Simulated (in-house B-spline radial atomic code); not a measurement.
# U⁴⁰⁺: binding energies from hole states

Aim: the cost of two holes at once in U⁴⁰⁺, against the sum of the two single holes.

Method: Dirac-Hartree-Fock, average of configuration, Fermi nucleus, basis-set limit. Code: in-house B-spline radial atomic code version 1.

## (1) The system

```
element       : uranium (Z = 92)
charge        : +40
electrons     : 52
configuration : [Kr] 4d10 4f6
Hamiltonian   : Dirac-Coulomb
nucleus       : Fermi, rms radius 5.857 fm
```

Outer shells as boxes (Hund's rule):

[Kr] 4d10 4f6
```
[Kr] core
4d [↑↓][↑↓][↑↓][↑↓][↑↓]
4f [↑ ][↑ ][↑ ][↑ ][↑ ][↑ ][  ]
```

The boxes draw the filling by Hund's rule, which heavy ions in jj coupling don't follow; these runs average over all states of the configuration.

The run's settings:

```ini
Z = 92
electrons = 52.0
configuration = [Kr] 4d10 4f6
hamiltonian = dirac
method = hf
spin_polarised = False
nucleus = fermi
rms_radius = 5.8571
mass_number = 238
atomic_mass = 238.050786936
speed_of_light = 137.035999084
```

From the earlier run of the reference: total energy -27127.377057 hartree. Levels, eight at most:

```
orbital  occupation  energy (eV)  <r> (bohr)
  3d5/2           6     -5160.21      0.1395
  4s1/2           2     -2908.91      0.3087
  4p1/2           2     -2742.49      0.3056
  4p3/2           4     -2479.98      0.3350
  4d3/2           4     -2214.37      0.3263
  4d5/2           6     -2163.39      0.3349
  4f5/2     2.57143     -1845.90      0.3096
  4f7/2     3.42857     -1831.71      0.3133
```

Single holes known from earlier runs (ΔSCF): 1s 117953.1 eV, 2s 23481.3 eV, 3p3/2 5899.72 eV, 4s 2906.08 eV, 4d3/2 2211.74 eV.

## (2) The 3p3/2 and 4d3/2 holes

In configurations, a minus sign after the shell means j = l − 1/2 and a plus sign j = l + 1/2; the count of electrons follows.

The run's settings:

```ini
Z = 92
electrons = 50.0
configuration = 1s2 2s2 2p6 3s2 3p-2 3p+3 3d10 4s2 4p6 4d-3 4d+6 4f6
hamiltonian = dirac
method = hf
spin_polarised = False
nucleus = fermi
rms_radius = 5.8571
mass_number = 238
atomic_mass = 238.050786936
speed_of_light = 137.035999084
```

## (3) The 1s and 4d3/2 holes

Changes to the settings of step 2:

```diff
@@ -2,3 +2,3 @@
 electrons = 50.0
-configuration = 1s2 2s2 2p6 3s2 3p-2 3p+3 3d10 4s2 4p6 4d-3 4d+6 4f6
+configuration = 1s1 2s2 2p6 3s2 3p6 3d10 4s2 4p6 4d-3 4d+6 4f6
 hamiltonian = dirac
```

## (4) The 2s and 4d3/2 holes

Changes to the settings of step 3:

```diff
@@ -2,3 +2,3 @@
 electrons = 50.0
-configuration = 1s1 2s2 2p6 3s2 3p6 3d10 4s2 4p6 4d-3 4d+6 4f6
+configuration = 1s2 2s1 2p6 3s2 3p6 3d10 4s2 4p6 4d-3 4d+6 4f6
 hamiltonian = dirac
```

## (5) The 4s and 4d3/2 holes

Changes to the settings of step 4:

```diff
@@ -2,3 +2,3 @@
 electrons = 50.0
-configuration = 1s2 2s1 2p6 3s2 3p6 3d10 4s2 4p6 4d-3 4d+6 4f6
+configuration = 1s2 2s2 2p6 3s2 3p6 3d10 4s1 4p6 4d-3 4d+6 4f6
 hamiltonian = dirac
```

## (6) The 1s and 1s holes

Changes to the settings of step 5:

```diff
@@ -2,3 +2,3 @@
 electrons = 50.0
-configuration = 1s2 2s2 2p6 3s2 3p6 3d10 4s1 4p6 4d-3 4d+6 4f6
+configuration = 2s2 2p6 3s2 3p6 3d10 4s2 4p6 4d10 4f6
 hamiltonian = dirac
```

Q: What does each hole state cost in eV, and how does that compare with the orbital energies or single holes?

**Answer**, as computed:

| two holes | ΔSCF (eV) | less the two single holes (eV) |
| --- | --- | --- |
| 3p3/2 and 4d3/2 | 8193.78 | 82.31 |
| 1s and 4d3/2 | 120258.3 | 93.45 |
| 2s and 4d3/2 | 25784.5 | 91.46 |
| 4s and 4d3/2 | 5185.68 | 67.86 |
| 1s and 1s | 237668.2 | 1761.94 |

**Reading.** Two holes cost more than the sum of each, because the second electron leaves a more charged ion. The excess runs from 67.9 eV (4s and 4d3/2) to 1761.9 eV (1s and 1s); it tends to be largest where both holes are compact. Values are for the free ion, measured from the vacuum level.

Cost: 11 timed runs behind this took 0.63 to 0.91 s of wall time each (median 0.68 s), on one thread (processor not recorded).
